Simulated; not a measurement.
**TiO2: scans of the energy surface**

The task, for TiO2: break the symmetry and see whether a relaxation comes back.

Computed with an electronic-structure code (DFT r2SCAN, scalar-relativistic, plane waves, PAW, unless a step's input says otherwise).

1 further run of the same task is left out (set aside as unsound or not needed).

## 1. The structure to begin with

The structure is tetragonal, space group I4_1/amd (No. 141). The conventional cell has a = 3.778 Å, b = 3.778 Å, c = 9.584 Å, α = 90.00°, β = 90.00°, γ = 90.00°. Around Ti (site symmetry -4m2) lie 6 O at 1.93 to 1.99 Å. O (site symmetry 2mm) has 3 Ti at 1.93 to 1.99 Å as nearest neighbours.

Coordinates:

```
CELL_PARAMETERS angstrom
2.67116 -2.67125 -0.02017
2.67116 2.67125 -0.02017
-2.63534 0.00000 4.81205
ATOMIC_POSITIONS crystal
Ti 0.12497 0.87503 0.25000
Ti 0.87503 0.12497 0.75000
O 0.33228 0.08225 0.66454
O 0.66772 0.91775 0.33546
O 0.91775 0.66772 0.83546
O 0.08225 0.33228 0.16454
```

It goes back to an entry of the Materials Project, which need not be the stable form.

This cell was relaxed beforehand with the same method: volume 11.40 Å³/atom, gap on the mesh 2.57 eV.

## 2. The reference: the undisturbed cell on the scan's mesh

The input, input.yaml:

```yaml
crystal:
  lattice:
    - [2.6711600391, -2.6712510898, -0.0201684192]
    - [2.6711600391, 2.6712510898, -0.0201684192]
    - [-2.6353413721, 0.0, 4.8120473848]
  atoms:
    - { symbol: Ti, position: [0.1249747458, 0.8750252542, 0.25] }
    - { symbol: Ti, position: [0.8750252542, 0.1249747458, 0.75] }
    - { symbol: O, position: [0.3322819417, 0.0822483587, 0.6645446495] }
    - { symbol: O, position: [0.6677180583, 0.9177516413, 0.3354553505] }
    - { symbol: O, position: [0.9177516413, 0.6677180583, 0.8354553505] }
    - { symbol: O, position: [0.0822483587, 0.3322819417, 0.1645446495] }
basis:
  ecutwfc: 500
kpoints:
  mp_grid: { grid: [6, 6, 6] }
hamiltonian:
  xc: r2scan
scf:
  occupations: { method: gaussian, width: 0.05 }
output:
  forces: true
  stress: true
  eigenvalues: true
```

Command:

```
> dft run input.yaml --threads 1 --pin off --max-ram 2560MiB --backend cpu --events-out ev --progress --plain --runs-dir out
```

Log:

```text
Warning: RAYON_NUM_THREADS=1 ignored (pool sized by the plan → 1); use --threads N
Engine: dft, x86_64-unknown-linux-gnu
Pseudopotentials: kind: paw
Pseudopotential: Ti, paw, valence charge 12, recommended cutoff 500 eV (meta_gga), Ti.paw
Pseudopotential: O, paw, valence charge 6, recommended cutoff 500 eV (meta_gga), O.paw
Functional definition: r2SCAN
  parameter k0 = 0.174
  parameter k1 = 0.065
  parameter a1 = 4.9479
  exchange = r2scan_x(k0 = k0, k1 = k1, a1 = a1)
  correlation = r2scan_c
Crystal: 6 atoms, lattice volume = 68.387 Å³
Basis set: ecut = 500 eV, 1693 PW (Γ), exchange–correlation on 120×120×180 points (64 copies of the dense FFT grid, shifted against one another)
Bands: 30, of which v1, the nominal top of the filled ones, is band 24 counted from 1 (23 counted from 0)
Symmetry: 4 space group operations
Space group: C2/c (ITA 15), of the structure as read, at distance tolerance 4.1e-5 Å
k-points: 68 of 216
Non-local potential: Ti, projectors of the file, l = 0: 3, l = 1: 2, l = 2: 3, l = 3: 1
Non-local potential: O, projectors of the file, l = 0: 2, l = 1: 2, l = 2: 1
PAW form: soft (Blöchl's): semilocal exchange-correlation on the pseudo side does not see the compensation charge
PAW frozen core: Ti, regenerated for the run's functional (the file was generated under x = pbe(κ = 0.804, μ = 0.2195149727645171), c = pbe(β = 0.06672455060314922))
PAW frozen core: O, regenerated for the run's functional (the file was generated under x = pbe(κ = 0.804, μ = 0.2195149727645171), c = pbe(β = 0.06672455060314922))
PAW one-centre angular grid: Ti, 590 points (default); XC on 160 Gauss nodes
PAW one-centre angular grid: O, 302 points (default); XC on 160 Gauss nodes
Initial density: superposition of atomic densities (neutral atoms: chi_scale 0, normalization atom), corrected by the library's trained network
Initial wavefunctions: pseudopotential atomic-orbital guess
Functional: x = r2scan, c = r2scan; τ floored in thin density (d = 2e-4 eV/Å³)
SCF iter   1: F=—  HF=-7292.639700 eV  |F-HF|=—  |Δ(HF+E_count)|=         —  Δρ=2.70e-2  dr2=5.80e-1  dr2_τ=3.97e-1  ethr=1.77e-3  ⟨swp⟩=5.9  Hψ=8431  notcnv=0
preconditioner: auto → none  [insulator: Δε(μ)=3.095 eV  Ē_g=10.797 eV  σ=0.050 eV  W_gap=1.00  n_scr=14 (ndim 8)  ℏωp=25.4 eV  f_vac=0.102  D(μ)=0.00/eV (n_scr^D=0)  ε∞_Penn≈6.5]
SCF iter   2: F=—  HF=-7292.824680 eV  |F-HF|=—  |Δ(HF+E_count)|=   1.85e-1  Δρ=3.64e-2  dr2=8.56e-1  dr2_τ=1.02e-1  ethr=1.21e-3  ⟨swp⟩=2.9  Hψ=4575  notcnv=0  defer=118
SCF iter   3: F=—  HF=-7292.663203 eV  |F-HF|=—  |Δ(HF+E_count)|=   1.61e-1  Δρ=6.36e-3  dr2=1.12e-2  dr2_τ=1.30e-3  ethr=1.21e-3  ⟨swp⟩=2.0  Hψ=3028  notcnv=0  defer=118
SCF iter   4: F=—  HF=-7292.664080 eV  |F-HF|=—  |Δ(HF+E_count)|=   8.77e-4  Δρ=2.32e-3  dr2=4.01e-3  dr2_τ=2.58e-4  ethr=2.34e-5  ⟨swp⟩=2.8  Hψ=3196  notcnv=0  defer=50
automatic band count: iteration 4 solves 29 bands in place of 30: the levels show a gap, and the empty bands left out lie too high to hold charge; the band table lists the bands solved (type scf.n_extra_bands for more)
SCF iter   5: F=—  HF=-7292.663329 eV  |F-HF|=—  |Δ(HF+E_count)|=   7.52e-4  Δρ=3.27e-4  dr2=6.04e-5  dr2_τ=3.84e-6  ethr=8.34e-6  ⟨swp⟩=2.0  Hψ=3020  notcnv=0  defer=50
SCF iter   6: F=—  HF=-7292.663334 eV  |F-HF|=—  |Δ(HF+E_count)|=   4.97e-6  Δρ=3.55e-5  dr2=3.13e-7  dr2_τ=7.75e-8  ethr=1.26e-7  ⟨swp⟩=2.0  Hψ=2745  notcnv=0  defer=50
SCF iter   7: F=—  HF=-7292.663334 eV  |F-HF|=—  |Δ(HF+E_count)|=   3.45e-7  Δρ=2.77e-5  dr2=6.79e-7  dr2_τ=2.20e-8  ethr=2.08e-10  ⟨swp⟩=9.1  Hψ=8764  notcnv=0
SCF iter   8: F=-7292.663334 eV  HF=-7292.663334 eV  |F-HF|=2.27e-9  |Δ(HF+E_count)|=   1.23e-7  Δρ=1.85e-6  dr2=2.81e-9  dr2_τ=4.30e-11  ethr=2.08e-10  ⟨swp⟩=3.2  Hψ=8340  notcnv=0
SCF 1 converged in 8 iterations: F = -7292.663334 eV  dr2 = 2.81e-9
SCF converged after 8 iterations
Free energy (F): -7292.663334 eV
Harris-Foulkes:  -7292.663334 eV  (|F-HF|=2.27e-9)
Internal energy: -7292.663334 eV  (E = F + TS)
E sigma→0 (E₀):  -7292.663334 eV
Fermi energy:    8.154724 eV
--- Per-component energies (eV) ---
  E_band       = -507.881196
  E_kinetic    = 1251.731445
  E_local      = -3571.126688  (includes V_loc(G=0)·N_el)
  E_nonlocal   = 191.965308
  E_hartree    = 1382.669113
  E_xc         = -482.717172
  E_vxc        = -693.321187  (∫ρ·V_xc dr)
  E_paw        = -2747.620090  (= ΣΔE_a)
  E_vpaw       = -498.332902  (= ΣTr[D̂ρ^β])
  E_aug_tail   = 0.004415  (compensation charges beyond the density's cutoff)
  E_vtau       = 45.861802  (kinetic-family band-sum trace: ∫τ·v_τ [+ j·A + Jᵃ·Aᵃ] dr)
  E_ewald      = -3316.934987
  E_core_change = -0.634678  (= ΣΔE_core)
  E_smearing   = -0.000000  (= −TS)
  E_closure    = -0.000000  (closes the sum)
  Σ components = -7292.663334   (vs F -7292.663334, Δ=0.00e0)
--- Forces (eV/Å), atoms counted from 1 ---
  atom   1  Ti     0.00000000    -0.00014196     0.00000000
  atom   2  Ti    -0.00000000     0.00014196    -0.00000000
  atom   3  O      0.00005486    -0.00000329    -0.00109900
  atom   4  O     -0.00005486     0.00000329     0.00109900
  atom   5  O     -0.00005486    -0.00000329     0.00109900
  atom   6  O      0.00005486     0.00000329    -0.00109900
  max |Σ_I F_I| component: 0.00e0 eV/Å
--- Stress (GPa, compression-positive) ---
        0.018833       0.000000       0.002615
        0.000000       0.018020      -0.000000
        0.002615      -0.000000       0.000788
  P = ⅓ Tr σ = 0.0125 GPa (0.125 kbar)
--- Band table (eV; the first three rows and the last of 68) ---
  k-point 0: bands = ["-51.6879", "-51.6292", "-27.0865", "-26.8458", "-26.8458", "-26.7770", "-26.7770", "-26.6911", "-11.7587", "-10.7468", "-10.6217", "-10.2695", "2.8473", "3.0255", "3.0255", "3.3870", "4.8217", "4.8217", "4.8573", "6.0913", "6.1229", "6.1229", "6.4399", "6.4399", "9.4437", "10.1560", "11.3576", "11.3576", "11.3580"]
  k-point 1: bands = ["-51.6840", "-51.6331", "-27.0608", "-26.8526", "-26.8526", "-26.7702", "-26.7702", "-26.7185", "-11.6809", "-10.7506", "-10.6664", "-10.3098", "2.9311", "3.0465", "3.0465", "3.2588", "4.8275", "4.8275", "5.0807", "5.9237", "5.9425", "5.9425", "6.5868", "6.5868", "9.4886", "10.1052", "11.2182", "11.2182", "11.5000"]
  k-point 2: bands = ["-51.6733", "-51.6439", "-26.9902", "-26.8635", "-26.8635", "-26.7926", "-26.7592", "-26.7592", "-11.4696", "-10.9117", "-10.6360", "-10.4121", "3.0761", "3.0901", "3.0901", "3.1228", "4.8413", "4.8414", "5.3972", "5.6425", "5.7167", "5.7167", "6.7400", "6.7400", "9.6132", "9.9689", "11.1307", "11.1307", "11.5945"]
  k-point 67: bands = ["-51.6541", "-51.6541", "-27.0525", "-27.0525", "-26.9038", "-26.9038", "-26.7277", "-26.7277", "-10.3840", "-10.3840", "-10.0505", "-10.0505", "2.4185", "2.4185", "2.5871", "2.5871", "3.0776", "3.0776", "4.2047", "4.2047", "4.8394", "4.8394", "6.8644", "6.8644", "10.6267", "10.6267", "11.0944", "11.0944", "12.2122"]
```

Wall time 13 s (1 thread of Intel Xeon Platinum 8488C (Sapphire Rapids), shared host); peak memory 0.66 GiB.

Reference values: F = -7292.6633 eV; pressure 0.01 GPa; largest force 0.001 eV/Å; gap on the mesh 2.58 eV.

## 3. Breaking the symmetry

All Ti atoms moved 0.2 Å in one direction. Displacements in the unstrained cell, with the mean shift removed:

```tsv
atom	ux (Å)	uy (Å)	uz (Å)
Ti1	0.032	0.128	-0.019
Ti2	0.032	0.128	-0.019
O3	-0.016	-0.064	0.010
O4	-0.016	-0.064	0.010
O5	-0.016	-0.064	0.010
O6	-0.016	-0.064	0.010
```

## 4. The disturbed cell, one point

The input, input.yaml:

```yaml
crystal:
  lattice:
    - [2.6711600391, -2.6712510898, -0.0201684192]
    - [2.6711600391, 2.6712510898, -0.0201684192]
    - [-2.6353413721, 0.0, 4.8120473848]
  atoms:
    - { symbol: Ti, position: [0.1049634463, 0.9029770428, 0.2460629714] }
    - { symbol: Ti, position: [0.8550139547, 0.1529265344, 0.7460629714] }
    - { symbol: O, position: [0.3422875914, 0.0682724644, 0.6665131638] }
    - { symbol: O, position: [0.677723708, 0.903775747, 0.3374238648] }
    - { symbol: O, position: [0.927757291, 0.653742164, 0.8374238648] }
    - { symbol: O, position: [0.0922540084, 0.3183060474, 0.1665131638] }
basis:
  ecutwfc: 500
kpoints:
  mp_grid: { grid: [6, 6, 6] }
hamiltonian:
  xc: r2scan
scf:
  occupations: { method: gaussian, width: 0.05 }
output:
  forces: true
  stress: true
  eigenvalues: true
```

Command:

```
> dft run input.yaml --threads 1 --pin off --max-ram 2560MiB --backend cpu --events-out ev --progress --plain --runs-dir out
```

Log, cut to the lines that bear on the results:

```text
Warning: RAYON_NUM_THREADS=1 ignored (pool sized by the plan → 1); use --threads N
[...]
Pseudopotentials: kind: paw
Pseudopotential: Ti, paw, valence charge 12, recommended cutoff 500 eV (meta_gga), Ti.paw
Pseudopotential: O, paw, valence charge 6, recommended cutoff 500 eV (meta_gga), O.paw
Functional definition: r2SCAN
[...]
Crystal: 6 atoms, lattice volume = 68.387 Å³
[...]
  atom   3  O     -0.17602389     0.57293178    -0.11382009
  atom   4  O     -0.20224398     0.61911016    -0.11458988
  atom   5  O      0.79470642     0.96978955    -0.04046487
  atom   6  O      0.77091013     0.93786452    -0.20113550
[...]
--- Stress (GPa, compression-positive) ---
        6.917091       3.739503       0.038126
        3.739495       5.900896       0.400426
        0.038125       0.400428       1.553869
  P = ⅓ Tr σ = 4.7906 GPa (47.906 kbar)
--- Band table (eV; the first three rows and the last of 112) ---
[...]
```

Run time: 31 s. Hardware: 1 thread of Intel Xeon Platinum 8488C (Sapphire Rapids), shared host; peak memory 0.66 GiB.

(Continued in part 2 of 3.)
